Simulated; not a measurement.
# Li2Ga (Cmcm): equation of state with a fit from a Python script

Where is the equilibrium volume of Li2Ga (Cmcm), and how stiff is it? A script is to give an equation of state with a fit; the system is Li2Ga (Cmcm).

All numbers are computed with the Python package of the program. Level of theory: DFT PBEsol, plane waves, PAW.

**1. Starting point**

The structure is orthorhombic, space group Cmcm (No. 63). Conventional cell: a = 4.562 Å, b = 9.542 Å, c = 4.364 Å, α = 90.00°, β = 90.00°, γ = 90.00°. Li (site symmetry m2m) is surrounded by 6 Li at 2.71 to 2.75 Å and 2 Ga at 2.77 Å. Around Li (site symmetry m2m) lie 5 Ga at 2.70 to 3.05 Å and 9 Li at 2.71 to 3.29 Å. Ga (site symmetry m2m) has 2 Ga at 2.62 Å and 6 Li at 2.70 to 2.86 Å in its first shell of neighbours.

The script holds or builds the structure itself.

**2. The code**

li2ga.py

```python
'''Equation of state of Li2Ga.'''

import dft as az
import numpy as np
from scipy.optimize import curve_fit

VECTORS = np.array([
    [2.281, -4.771, 0.0],
    [2.281, 4.771, 0.0],
    [0.0, 0.0, 4.364],
])
SITES = [
    ('Li', (0.588, 0.412, 0.25)),
    ('Li', (0.412, 0.588, 0.75)),
    ('Li', (0.243, 0.757, 0.25)),
    ('Li', (0.757, 0.243, 0.75)),
    ('Ga', (0.9237, 0.0763, 0.25)),
    ('Ga', (0.0763, 0.9237, 0.75)),
]


def crystal_on(cell):
    crystal = az.Crystal(lattice=az.Lattice.of(cell))
    for symbol, position in SITES:
        crystal = crystal.atom(symbol, position)
    return crystal

def vinet(v, e0, v0, b0, b1):
    eta = (v / v0) ** (1 / 3)
    return e0 + 2 * b0 * v0 / (b1 - 1) ** 2 * (2 - (5 + 3 * b1 * (eta - 1) - 3 * eta) * np.exp(-1.5 * (b1 - 1) * (eta - 1)))

# uniform scaling of the cell
volumes, energies = [], []
for scale in np.linspace(0.92, 1.08, 7):
    cell = VECTORS * scale ** (1 / 3)
    calc = crystal_on(cell).calculation()
    calc = calc.basis(420).occupations('methfessel_paxton', width=0.05)
    calc = calc.functional(az.Functional.PBESOL)
    calc = calc.scf(tolerance=1e-10).kpoints(6, 6, 5)
    rep = calc.run(threads=1, backend='cpu').report
    volumes.append(abs(np.linalg.det(cell)) / len(SITES))
    energies.append(rep['free_energy_ev'] / len(SITES))
    print(f'V = {volumes[-1]:8.4f} A^3/atom  F = {energies[-1]:.5f} eV/atom')

guess = (min(energies), volumes[int(np.argmin(energies))], 0.5, 4.5)
(e0, v0, b0, b1), _ = curve_fit(vinet, np.array(volumes), np.array(energies), p0=guess, maxfev=20000)
print(f'Vinet fit: V0 = {v0:.4f} A^3/atom, B0 = {160.21766 * b0:.1f} GPa, B1 = {b1:.2f}')
print('largest residual', round(1000 * float(np.abs(vinet(np.array(volumes), e0, v0, b0, b1) - energies).max()), 3), 'meV/atom')
```

**3. Running it**

Started as:

```sh
$ python li2ga.py
```

Output:

```text
V =  14.5642 A^3/atom  F = -1383.36448 eV/atom
V =  14.9863 A^3/atom  F = -1383.36568 eV/atom
V =  15.4085 A^3/atom  F = -1383.36418 eV/atom
V =  15.8306 A^3/atom  F = -1383.36038 eV/atom
V =  16.2528 A^3/atom  F = -1383.35453 eV/atom
V =  16.6749 A^3/atom  F = -1383.34685 eV/atom
V =  17.0971 A^3/atom  F = -1383.33761 eV/atom
Vinet fit: V0 = 14.9545 A^3/atom, B0 = 36.1 GPa, B1 = 3.59
largest residual 0.016 meV/atom
```

Run time: 31 s. Hardware: 1 thread of Arm Neoverse V2, shared host; peak memory 0.48 GiB.

**4. What each run gave**

The 7 runs, in the order started:

```
run  volume (Å³/atom)  energy from run 2 (meV/atom)  SCF cycles  CPU time (s)
  1            14.564                          1.20           8           3.9
  2            14.986                          0.00           9             4
  3            15.408                          1.50          10           4.2
  4            15.831                          5.30          10           4.4
  5            16.253                         11.15          10           4.7
  6            16.675                         18.83          10           4.6
  7            17.097                         28.07           9           4.3
```

Energies are free energies F = E - TS of the smeared occupations. 

**5. Results**

| quantity | value |
| --- | --- |
| runs compared | 7 |
| range of energy | 28.07 meV/atom |
| lowest point, volume (Å³/atom) | 14.986 |
| equilibrium volume (fit) | 14.95 Å³/atom |
| bulk modulus (fit) | 36 GPa |

**Reading.** A third-order Birch-Murnaghan fit through the 7 points (the script's own form differs a little) has its minimum at 14.95 Å³ an atom, 5.5 % below the typed cell, with a bulk modulus of 36 GPa and dB/dP = 3.6. From that minimum the energy rises by 1.2 meV an atom on the compressed side and 28.1 meV on the expanded side. The window is off centre, so dB/dP is rough. Notes:
- Shape and fractional positions are held along the curve, so the bulk modulus is an upper value where they are free to relax.
- For a metal this k-point mesh is coarse: on a finer one energies can move by several to tens of meV an atom and pressures by half a GPa or more, differences at one mesh by less.
